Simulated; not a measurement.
# BaMn2Bi2: levels of theory

The task, for BaMn2Bi2: compare levels of theory.

Program: an electronic-structure code. Level of theory: DFT LDA, scalar-relativistic, plane waves, PAW, and further levels as typed in the inputs. These are calculated values, not measurements.

1 further run of the same task is left out (it didn't finish).

**What is known from experiment.**

BaMn₂Bi₂ is built of layers of edge-sharing MnBi₄ tetrahedra, held apart by Ba. Rietveld refinement of room-temperature powder X-ray data from ground Bi-flux crystals gives a = 4.4902 ± 0.0003 Å and c = 14.687 ± 0.001 Å, the Bragg peaks being broadened because the compound is malleable [1]. X-ray diffraction on a single crystal puts c about 2% lower, which its authors call comparable [3], though the difference far exceeds the refinement error. Thermal expansion makes the room-temperature cell edges longer than those of a static lattice, by a few tenths of a percent.

Within the layer the Mn–Bi bond is 2.847 ± 0.002 Å, and the tetrahedron is slightly distorted, with angles of 104.1 ± 0.1° and 112.22 ± 0.06° [1]. Ba–Bi is 3.711 ± 0.002 Å, and Bi atoms of adjacent layers are 3.842 ± 0.008 Å apart [1], too far for a Bi–Bi single bond, which is roughly 3 Å long.

The Mn moments order antiferromagnetically above room temperature, so the measured cell is that of the ordered state. Single-crystal neutron diffraction, following the (101) magnetic reflection, gives a Néel temperature of 387.2 ± 0.4 K [2]; susceptibility gives about 400 K [1]. The neutron figure is the sharper of the two, since it tracks the magnetic order itself. At 4 K the order is G-type with spins along c, and the ordered moment is 3.83 ± 0.04 μB per Mn, refined on the assumption of tetragonal symmetry with equal domain populations, although a structural transition near 100 K is possible [2]. That is below the 5 μB of high-spin Mn²⁺, yet still nearer to a local-moment picture than to an itinerant one [2]. The anisotropy of the susceptibility likewise indicates collinear order with c as the easy axis [1][3].

Inelastic neutron scattering at 4 K on five coaligned crystals was fitted with a spin-wave model, in which positive J is antiferromagnetic and each constant is multiplied by the spin S. It gives SJ₁ = 21.7 ± 1.5 meV for nearest neighbours in the plane, SJ₂ = 7.85 ± 1.4 meV for next-nearest neighbours in the plane, and SJc = 1.26 ± 0.02 meV along c [2]. The uniaxial anisotropy term, quoted from earlier work as SD, is 0.046 meV [3]. Calculated constants need the same Hamiltonian and the same factor of S before they are compared.

The in-plane resistivity falls on cooling from 400 to 90 K and then rises; an Arrhenius fit between 25 and 60 K, with the gap divided by 2k_BT, gives 6 meV, which the source takes as the band gap of a small-gap semiconductor [1]. With metal-like conduction above that range, the energy may instead belong to extrinsic carriers, and it is a weak test of a calculated gap. The heat capacity of flux-grown crystals below 5 K has a linear term close to zero [1][3], read as a sign of an insulating ground state [1] or of very few free carriers [3]. Its lattice part corresponds to a Debye temperature of about 165 K [1].

Sources

[1] "Crystals, magnetic and electronic properties of a new ThCr2Si2-type BaMn2Bi2 and K-doped compositions" (2013, arXiv:1303.2695)
[2] "Magnetic structure and spin excitations in BaMn2Bi2" (2013, arXiv:1310.7317)
[3] "Large negative magnetoresistance in BaMn$_2$Bi$_2$ antiferromagnet" (2020, arXiv:2010.00807)

The runs below aren't set against these values.

**1. The starting structure**

It takes space group I4/mmm (No. 139, tetragonal). The conventional cell has a = 4.490 Å, b = 4.490 Å, c = 14.687 Å, α = 90.00°, β = 90.00°, γ = 90.00°. Around Ba (site symmetry 4/mmm) lie 8 Bi at 3.71 Å. Around Mn (site symmetry -4m2) lie 4 Bi at 2.85 Å and 4 Mn at 3.18 Å. Around Bi (site symmetry 4mm) lie 4 Mn at 2.85 Å.

Coordinates:

```
CELL_PARAMETERS angstrom
-2.24510 2.24510 7.34350
2.24510 -2.24510 7.34350
2.24510 2.24510 -7.34350
ATOMIC_POSITIONS crystal
Ba 0.00000 0.00000 0.00000
Mn 0.75000 0.25000 0.50000
Mn 0.25000 0.75000 0.50000
Bi 0.36920 0.36920 0.00000
Bi 0.63080 0.63080 0.00000
```

**2. Single point: BaMn2Bi2, moments +−**

Input file input.yaml:

```yaml
crystal:
  lattice:
    - [-2.2451, 2.2451, 7.3435]
    - [2.2451, -2.2451, 7.3435]
    - [2.2451, 2.2451, -7.3435]
  atoms:
    - { symbol: Ba, position: [0.0, 0.0, 0.0] }
    - { symbol: Mn, position: [0.75, 0.25, 0.5], spin: 4.0 }
    - { symbol: Mn, position: [0.25, 0.75, 0.5], spin: -4.0 }
    - { symbol: Bi, position: [0.3692, 0.3692, 0.0] }
    - { symbol: Bi, position: [0.6308, 0.6308, 0.0] }
magnetization:
  spin_polarized: true
scf:
  occupations: { method: gaussian, width: 0.01 }
output:
  forces: true
  stress: true
  populations: true
  write_density: true
  write_potential: true
  elf: true
  volumetric_format: npy
hamiltonian:
  xc: lda
kpoints:
  mp_grid: { grid: [10, 10, 10] }
```

Command:

```console
$ dft run input.yaml --threads 2 --pin off --max-ram 6144MiB --backend cpu --events-out ev --progress --plain --runs-dir out
```

Log:

```text
Warning: RAYON_NUM_THREADS=2 ignored (pool sized by the plan → 2); use --threads N
basis.fft_grid_basis auto: the FFT boxes are laid along the combinations [[1, -1, 0], [0, 1, 0], [1, 0, 1]] of the cell's own vectors, 6.350, 8.000 and 4.490 Å long. The dense box has 45×54×32 points. Along the cell's own vectors, as sized, it would have 54×54×54, 2.02 times as many. Of the 8 symmetry operations that the crystal satisfies within crystal.symmetry.tolerance (time reversal apart; of a slab, those that keep its plane) the dense box along the cell's own vectors carries 8, and the one as laid loses 7 of those. basis.fft_grid_basis: typed keeps the cell's own vectors: state it where this run's energies or levels are differenced outside the engine with another run's, or held beside a run that keeps those vectors. Those combinations have planes normal to reciprocal vector 3, as the cell's own vectors have. Each planar average written beside output.write_density, output.write_potential has a row for each plane of the box: 32. The volumetric files lie along those combinations, not along the cell's own vectors: a cube or XSF file states them, and fields.json those of NumPy files.
Engine: dft, aarch64-unknown-linux-gnu
Pseudopotentials: kind: paw
Pseudopotential: Ba, paw, valence charge 10, recommended cutoff 420 eV (normal), Ba.paw
Pseudopotential: Mn, paw, valence charge 15, recommended cutoff 420 eV (normal), Mn.paw
Pseudopotential: Bi, paw, valence charge 15, recommended cutoff 420 eV (normal), Bi.paw
Functional definition: SPW92
  exchange = slater_x
  correlation = pw_c
Crystal: 5 atoms, lattice volume = 148.059 Å³
Basis set: ecut = 420 eV, 2921 PW (Γ), FFT grids on a1−a2, a2, a1+a3
Bands: 47, of which v1, the nominal top of the filled ones, is band 35 counted from 1 (34 counted from 0)
Symmetry: 8 space group operations
Space group: I-4m2 (ITA 119), of the structure as read, at distance tolerance 5.3e-5 Å
Magnetic group: BNS 139.538 (UNI 1198), of the structure as read, at distance tolerance 5.3e-5 Å
k-points: 102 of 1000 (time reversal used)
Non-local potential: Ba, projectors of the file, l = 0: 3, l = 1: 2, l = 2: 2, l = 3: 2
Non-local potential: Mn, projectors of the file, l = 0: 3, l = 1: 2, l = 2: 3, l = 3: 1
Non-local potential: Bi, projectors of the file, l = 0: 2, l = 1: 2, l = 2: 2, l = 3: 2
PAW form: soft (Blöchl's): semilocal exchange-correlation on the pseudo side does not see the compensation charge
PAW frozen core: Ba, regenerated for the run's functional, and the local potential with it (the file was generated under x = pbe(κ = 0.804, μ = 0.2195149727645171), c = pbe(β = 0.06672455060314922))
PAW frozen core: Mn, regenerated for the run's functional, and the local potential with it (the file was generated under x = pbe(κ = 0.804, μ = 0.2195149727645171), c = pbe(β = 0.06672455060314922))
PAW frozen core: Bi, regenerated for the run's functional, and the local potential with it (the file was generated under x = pbe(κ = 0.804, μ = 0.2195149727645171), c = pbe(β = 0.06672455060314922))
PAW one-centre angular grid: Ba, 194 points (default); XC on 64 Gauss nodes
PAW one-centre angular grid: Mn, 590 points (default); XC on 64 Gauss nodes
PAW one-centre angular grid: Bi, 590 points (default); XC on 64 Gauss nodes
Initial density: superposition of atomic densities (chi_scale 0.1, normalization cell, long waves kept (reshape's long-wave potential 0.02 eV rms))
Starting moments: Σ|m| = 8 μB on 2 of 5 sites
Starting magnetic order: antiferromagnet; an inversion exchanges its spin sublattices: spin-degenerate at every k-point
Initial wavefunctions: pseudopotential atomic-orbital guess
Functional: x = slater, c = lda
SCF iter   1: F=—  HF=-37633.557509 eV  |F-HF|=—  |Δ(HF+E_count)|=         —  Δρ=2.32e-2 (↑2.32e-2 ↓2.32e-2)  dr2=3.57e0  dr2_m=2.23e-1  M=0.000 μB ∫|m|=8.527 μB  β_m=0.30  ethr=3.10e-3  ⟨swp⟩=8.3  Hψ=43733  notcnv=0  defer=119
Mixer restart at iter 1: flushing history
preconditioner: auto → Kerker (q_TF=auto, 2.408 Å⁻¹)  [metal: Δε(μ)=0.012 eV  Ē_g=13.452 eV  σ=0.010 eV  W_gap=0.48  n_scr=32 (ndim 8)  ℏωp=22.0 eV  f_vac=0.000  D(μ)=2.03/eV (n_scr^D=10)]
spin=Collinear: Kerker preconditioning applied to the charge; magnetization (m = ρ↑ − ρ↓) channel mixes plain (no charge-response kernel on spin).
SCF iter   2: F=—  HF=-37633.655965 eV  |F-HF|=—  |Δ(HF+E_count)|=   9.85e-2  Δρ=1.33e-2 (↑1.33e-2 ↓1.33e-2)  dr2=1.73e0  dr2_m=4.71e-2  M=-0.000 μB ∫|m|=8.472 μB  β_m=0.50  ethr=3.10e-3  ⟨swp⟩=3.1  Hψ=14505  notcnv=0  defer=1220
preconditioner: auto → Resta (q_TF=auto, 2.408 Å⁻¹)  ε∞=3.6  [insulator: Δε(μ)=0.013 eV  Ē_g=13.695 eV  σ=0.010 eV  W_gap=0.65  n_scr=32 (ndim 8)  ℏωp=22.0 eV  f_vac=0.000  D(μ)=1.53/eV (n_scr^D=2)  ε∞_Penn≈3.6]
spin=Collinear: Resta preconditioning applied to the charge; magnetization (m = ρ↑ − ρ↓) channel mixes plain (no charge-response kernel on spin).
SCF iter   3: F=—  HF=-37633.658854 eV  |F-HF|=—  |Δ(HF+E_count)|=   2.89e-3  Δρ=5.36e-3 (↑5.36e-3 ↓5.36e-3)  dr2=2.88e-1  dr2_m=2.75e-3  M=0.000 μB ∫|m|=8.358 μB  β_m=0.55  ethr=2.48e-3  ⟨swp⟩=4.0  Hψ=18275  notcnv=0  defer=1220
SCF iter   4: F=—  HF=-37633.693262 eV  |F-HF|=—  |Δ(HF+E_count)|=   3.44e-2  Δρ=3.08e-3 (↑3.08e-3 ↓3.08e-3)  dr2=2.94e-2  dr2_m=4.27e-3  M=0.000 μB ∫|m|=8.380 μB  β_m=0.62  ethr=4.11e-4  ⟨swp⟩=3.4  Hψ=17277  notcnv=0  defer=1096
SCF iter   5: F=—  HF=-37633.680100 eV  |F-HF|=—  |Δ(HF+E_count)|=   1.32e-2  Δρ=1.06e-3 (↑1.06e-3 ↓1.06e-3)  dr2=4.37e-3  dr2_m=4.00e-4  M=0.000 μB ∫|m|=8.380 μB  β_m=0.81  ethr=4.20e-5  ⟨swp⟩=2.8  Hψ=17916  notcnv=0  defer=1098
SCF iter   6: F=—  HF=-37633.679673 eV  |F-HF|=—  |Δ(HF+E_count)|=   4.27e-4  Δρ=2.72e-4 (↑2.72e-4 ↓2.70e-4)  dr2=5.81e-4  dr2_m=1.35e-5  M=0.000 μB ∫|m|=8.386 μB  β_m=0.82  ethr=6.24e-6  ⟨swp⟩=2.7  Hψ=13728  notcnv=0  defer=1098
SCF iter   7: F=—  HF=-37633.679659 eV  |F-HF|=—  |Δ(HF+E_count)|=   1.39e-5  Δρ=1.06e-4 (↑8.18e-5 ↓1.06e-4)  dr2=2.87e-5  dr2_m=4.87e-6  M=0.000 μB ∫|m|=8.385 μB  β_m=0.91  ethr=8.30e-7  ⟨swp⟩=2.2  Hψ=16772  notcnv=0  defer=1098
SCF iter   8: F=—  HF=-37633.679661 eV  |F-HF|=—  |Δ(HF+E_count)|=   2.02e-6  Δρ=5.38e-5 (↑5.38e-5 ↓3.81e-5)  dr2=1.10e-5  dr2_m=2.85e-7  M=0.000 μB ∫|m|=8.385 μB  β_m=0.74  ethr=4.11e-8  ⟨swp⟩=2.0  Hψ=17071  notcnv=0  defer=1098
SCF iter   9: F=—  HF=-37633.679660 eV  |F-HF|=—  |Δ(HF+E_count)|=   1.29e-6  Δρ=1.91e-5 (↑1.91e-5 ↓1.38e-5)  dr2=1.41e-6  dr2_m=5.56e-8  M=0.000 μB ∫|m|=8.385 μB  β_m=0.66  ethr=1.57e-8  ⟨swp⟩=2.0  Hψ=16494  notcnv=0  defer=1098
SCF iter  10: F=—  HF=-37633.679660 eV  |F-HF|=—  |Δ(HF+E_count)|=   1.35e-7  Δρ=3.29e-6 (↑3.29e-6 ↓2.50e-6)  dr2=4.34e-8  dr2_m=1.30e-9  M=0.000 μB ∫|m|=8.385 μB  β_m=0.83  ethr=2.01e-9  ⟨swp⟩=2.0  Hψ=15527  notcnv=0  defer=1098
SCF iter  11: F=-37633.679660 eV  HF=-37633.679660 eV  |F-HF|=3.20e-9  |Δ(HF+E_count)|=   8.98e-9  Δρ=9.45e-7 (↑9.45e-7 ↓7.28e-7)  dr2=4.62e-9  dr2_m=4.00e-11  M=0.000 μB ∫|m|=8.385 μB  ethr=6.20e-11  ⟨swp⟩=17.2  Hψ=84791  notcnv=0
SCF 1 converged in 11 iterations: F = -37633.679660 eV  dr2 = 4.62e-9
SCF converged after 11 iterations
Magnetization: 0.0000 μB (35.0000 up, 35.0000 down)
Absolute magnetization: 8.3890 μB (∫|ρ↑−ρ↓|, with the PAW one-centre terms)
Spin contamination: 4.2269 ħ² per cell (⟨S²⟩ above its minimum at these occupations)
Per-site moments (μB) at R_I (Å): [(-6.330613305321185e-7, 1.5307817758294038), (3.8509220471631105, 1.1743861877836037), (-3.8509184163338896, 1.1743861877836037), (-1.1544018165986284e-6, 1.174386187783604), (-1.1544018163216643e-6, 1.1743861877836037)]
Free energy (F): -37633.679660 eV
Harris-Foulkes:  -37633.679660 eV  (|F-HF|=3.20e-9)
Internal energy: -37633.679660 eV  (E = F + TS)
E sigma→0 (E₀):  -37633.679660 eV
Fermi energy:    9.961669 eV
--- Per-component energies (eV) ---
  E_band       = -869.397541
  E_kinetic    = 1378.741973
  E_local      = -9519.898014  (includes V_loc(G=0)·N_el)
  E_nonlocal   = 1691.274047
  E_hartree    = 3759.660613
  E_xc         = -686.780427
  E_vxc        = -707.145625  (∫ρ·V_xc dr)
  E_paw        = -28260.129688  (= ΣΔE_a)
  E_vpaw       = -1231.686442  (= ΣTr[D̂ρ^β])
  E_aug_tail   = -0.001094  (compensation charges beyond the density's cutoff)
  E_ewald      = -5997.587721
  E_core_change = 1.040652  (= ΣΔE_core)
  E_smearing   = -0.000000  (= −TS)
  E_closure    = -0.000000  (closes the sum)
  Σ components = -37633.679660   (vs F -37633.679660, Δ=0.00e0)
--- Forces (eV/Å), atoms counted from 1 ---
  atom   1  Ba    -0.00000000    -0.00000000    -0.00000000
  atom   2  Mn    -0.00000000    -0.00000000    -0.00000000
  atom   3  Mn     0.00000000     0.00000000     0.00000000
  atom   4  Bi     0.00000000    -0.00000000    -0.72664536
  atom   5  Bi    -0.00000000     0.00000000     0.72664536
  max |Σ_I F_I| component: 1.11e-16 eV/Å
--- Stress (GPa, compression-positive) ---
       -5.325351       0.000000      -0.000000
        0.000000      -5.325351      -0.000000
       -0.000000      -0.000000      -5.653867
  P = ⅓ Tr σ = -5.4349 GPa (-54.349 kbar)
--- Band table (eV; the first three rows and the last of 204) ---
  k-point 0 ↑: bands = ["-70.6137", "-66.7010", "-39.7612", "-39.7001", "-39.7001", "-35.9247", "-35.8975", "-35.8975", "-18.6576", "-12.2011", "-12.2011", "-12.1965", "-12.1928", "-12.1926", "-12.1926", "-12.1785", "-12.1685", "-12.1652", "-12.1507", "-3.8776", "-3.7176", "-3.7176", "-1.4679", "-0.4551", "5.2435", "6.9126", "6.9126", "6.9244", "7.3044", "7.4892", "8.4681", "8.4681", "9.6505", "9.6505", "9.9072", "10.2717", "10.2819", "10.9268", "10.9509", "11.5672", "11.9010", "11.9010", "12.8919", "13.3000", "13.4879", "13.5892", "13.8069"]
  k-point 1 ↑: bands = ["-70.6137", "-66.7010", "-39.7612", "-39.7001", "-39.7001", "-35.9246", "-35.8976", "-35.8975", "-18.6550", "-12.2015", "-12.2013", "-12.1950", "-12.1929", "-12.1926", "-12.1912", "-12.1777", "-12.1691", "-12.1659", "-12.1499", "-3.8575", "-3.7703", "-3.7402", "-1.3527", "-0.4676", "5.3932", "6.7770", "6.9194", "6.9715", "7.2590", "7.4623", "8.1501", "8.4138", "9.1470", "9.2761", "9.8784", "10.3946", "10.4998", "10.9255", "11.1286", "11.6704", "11.9963", "12.0510", "12.9753", "13.0785", "13.4008", "13.8887", "14.0376"]
  k-point 2 ↑: bands = ["-70.6137", "-66.7010", "-39.7612", "-39.7002", "-39.7002", "-35.9246", "-35.8977", "-35.8976", "-18.6481", "-12.2030", "-12.2018", "-12.1949", "-12.1922", "-12.1900", "-12.1873", "-12.1757", "-12.1703", "-12.1679", "-12.1477", "-3.8708", "-3.8094", "-3.7987", "-1.0954", "-0.4816", "5.6836", "6.5117", "6.9013", "6.9605", "7.0893", "7.4184", "7.8250", "8.1831", "8.6628", "8.7532", "9.8294", "10.3757", "10.6394", "10.9109", "11.0439", "11.7195", "12.0905", "12.3580", "12.8542", "13.0610", "13.2575", "14.3404", "14.6799"]
  k-point 101 ↓: bands = ["-70.6138", "-66.7010", "-39.7613", "-39.7002", "-39.7002", "-35.9246", "-35.8975", "-35.8975", "-18.6576", "-12.2035", "-12.2035", "-12.1968", "-12.1929", "-12.1903", "-12.1903", "-12.1786", "-12.1675", "-12.1662", "-12.1501", "-3.9006", "-3.7176", "-3.7176", "-1.0024", "-0.9866", "6.2731", "6.3442", "6.8813", "6.8813", "7.3045", "7.8378", "8.2897", "8.5437", "8.5437", "9.6534", "9.6534", "10.0284", "10.1552", "10.9275", "11.0434", "11.7908", "11.7908", "12.2476", "13.4042", "13.4803", "13.7031", "14.1275", "14.1525"]
--- Löwdin populations: 5 sites ---
  site symbol       q [e]    m [muB]
     0     Ba      8.4040    -0.0000
     1     Mn     14.2980     4.0558
     2     Mn     14.2981    -4.0558
     3     Bi     16.1494    -0.0000
     4     Bi     16.1494    -0.0000
  spilling = 0.010016 (of n_electrons = 70.000000)
```

It took 3 min on 2 threads of Arm Neoverse V1, shared host; peak memory 1.2 GiB.

Per atom:

```
atom  moment in the atom's sphere (μB)  Löwdin electrons
 Ba1                              0.00              8.40
 Mn2                              3.85             14.30
 Mn3                             -3.85             14.30
 Bi4                              0.00             16.15
 Bi5                              0.00             16.15
```

The Löwdin counts miss 0.70 of the 70 electrons, which the atomic orbitals do not span, so they are no charges.

The maps below are laid out on this run's own conventional cell (a, b, c = 4.490, 4.490, 14.687 Å).

Density in a lattice plane of the grid's cell (edges 4.49 and 14.69 Å, at 0.000 of the third edge), which holds Ba and Mn and Bi.

Ten even steps from '0' (0.02 e/Å³) to '9' (26.42 e/Å³):
```
00000000
00000000
00000000
00000000
00019100
00000000
21000001
10000000
00000000
00000000
00000000
10000000
21000001
00000000
00019100
00000000
00000000
00000000
00000000
00000000
```
Columns run along the first of these edges and rows up along the second, over one cell in 8 and 20 even steps from the bottom left corner. Atoms in the plane (fractional): Ba at (0.00, 0.00), Mn at (0.50, 0.75), Mn at (0.50, 0.25), Bi at (0.00, 0.37), Bi at (0.00, 0.63).

ELF in the same plane.

Ten even steps from ' ' (0.03) to '@' (0.89):
```
@@@@==      ==@@
::..  ......  ..
    ..........  
......::==::....
----..**@@**..--
====--::==::--==
  ::====..====::
..--++==..==++--
++++++::  ::++++
......      ....
++++++::  ::++++
..--++==..==++--
  ::====..====::
====--::==::--==
----..**@@**..--
......::==::....
    ..........  
::..  ......  ..
@@@@==      ==@@
  **%%      %%**
```
Columns run along the first of these edges and rows up along the second, over one cell in 8 and 20 even steps from the bottom left corner. Atoms in the plane (fractional): Ba at (0.00, 0.00), Mn at (0.50, 0.75), Mn at (0.50, 0.25), Bi at (0.00, 0.37), Bi at (0.00, 0.63).

Both are smooth fields of the valence electrons: close to the nuclei they are not physical.

Spin density (up less down) in a lattice plane of the grid's cell (edges 4.49 and 14.69 Å, at 0.000 of the third edge), which holds Ba and Mn and Bi.

Ten even steps from '0' (-7.12 e/Å³) to '9' (7.12 e/Å³):
```
45444445
45444445
45555555
55555555
55559555
54555554
44455544
45444445
44444444
54445555
55555555
54555554
55544455
45444445
44440444
44444444
54444444
54555554
54555554
55454454
```
Columns run along the first of these edges and rows up along the second, over one cell in 8 and 20 even steps from the bottom left corner. Atoms in the plane (fractional): Ba at (0.00, 0.00), Mn at (0.50, 0.75), Mn at (0.50, 0.25), Bi at (0.00, 0.37), Bi at (0.00, 0.63).

Maxima of ELF outside the ion cores: 0.55 beside Bi, off the lines to its neighbours, 1.4 Å from Bi.

**3. Single point: PBEsol**

Edit input.yaml of step 2 so:

```diff
@@ -19,8 +19,4 @@
   populations: true
-  write_density: true
-  write_potential: true
-  elf: true
-  volumetric_format: npy
 hamiltonian:
-  xc: lda
+  xc: pbesol
 kpoints:
```

Command:

```console
$ dft run input.yaml --threads 2 --pin off --max-ram 6144MiB --backend cpu --events-out ev --progress --plain --runs-dir out
```

Log, cut to the lines that bear on the results:

```text
Warning: RAYON_NUM_THREADS=2 ignored (pool sized by the plan → 2); use --threads N
[...]
[... 4 set-up lines as earlier in the session ...]
Functional definition: PBEsol
[...]
Crystal: 5 atoms, lattice volume = 148.059 Å³
Basis set: ecut = 420 eV, 2921 PW (Γ), FFT grids on a1+a3, a2+a3, a3, exchange–correlation on 64×64×108 points (8 copies of the dense FFT grid, shifted against one another)
Bands: 47, of which v1, the nominal top of the filled ones, is band 35 counted from 1 (34 counted from 0)
[... 2 set-up lines as earlier in the session ...]
[...]
Free energy (F): -38084.707448 eV
[...]
E sigma→0 (E₀):  -38084.707448 eV
Fermi energy:    10.173651 eV
[...]
--- Forces (eV/Å), atoms counted from 1 ---
  atom   1  Ba     0.00000000    -0.00000000    -0.00000000
  atom   2  Mn    -0.00000000    -0.00000000     0.00000000
  atom   3  Mn     0.00000000     0.00000000     0.00000000
  atom   4  Bi     0.00000000    -0.00000000    -0.45618112
  atom   5  Bi     0.00000000     0.00000000     0.45618112
[...]
--- Stress (GPa, compression-positive) ---
       -3.164987       0.000000      -0.000000
        0.000000      -3.164987      -0.000000
       -0.000000      -0.000000      -3.494399
  P = ⅓ Tr σ = -3.2748 GPa (-32.748 kbar)
--- Band table (eV; the first three rows and the last of 204) ---
[...]
--- Löwdin populations: 5 sites ---
  site symbol       q [e]    m [muB]
     0     Ba      8.4047    -0.0000
     1     Mn     14.2591     4.1574
     2     Mn     14.2591    -4.1573
     3     Bi     16.1790    -0.0000
     4     Bi     16.1790    -0.0000
  spilling = 0.010273 (of n_electrons = 70.000000)
```

Wall time 2.5 min (2 threads of Arm Neoverse V1, shared host); peak memory 1.2 GiB.

Per atom:

```
atom  moment in the atom's sphere (μB)  Löwdin electrons
 Ba1                              0.00              8.40
 Mn2                              3.95             14.26
 Mn3                             -3.95             14.26
 Bi4                              0.00             16.18
 Bi5                              0.00             16.18
```

The Löwdin counts miss 0.72 of the 70 electrons, which the atomic orbitals do not span, so they are no charges.

(Part 1 of 2 ends here.)
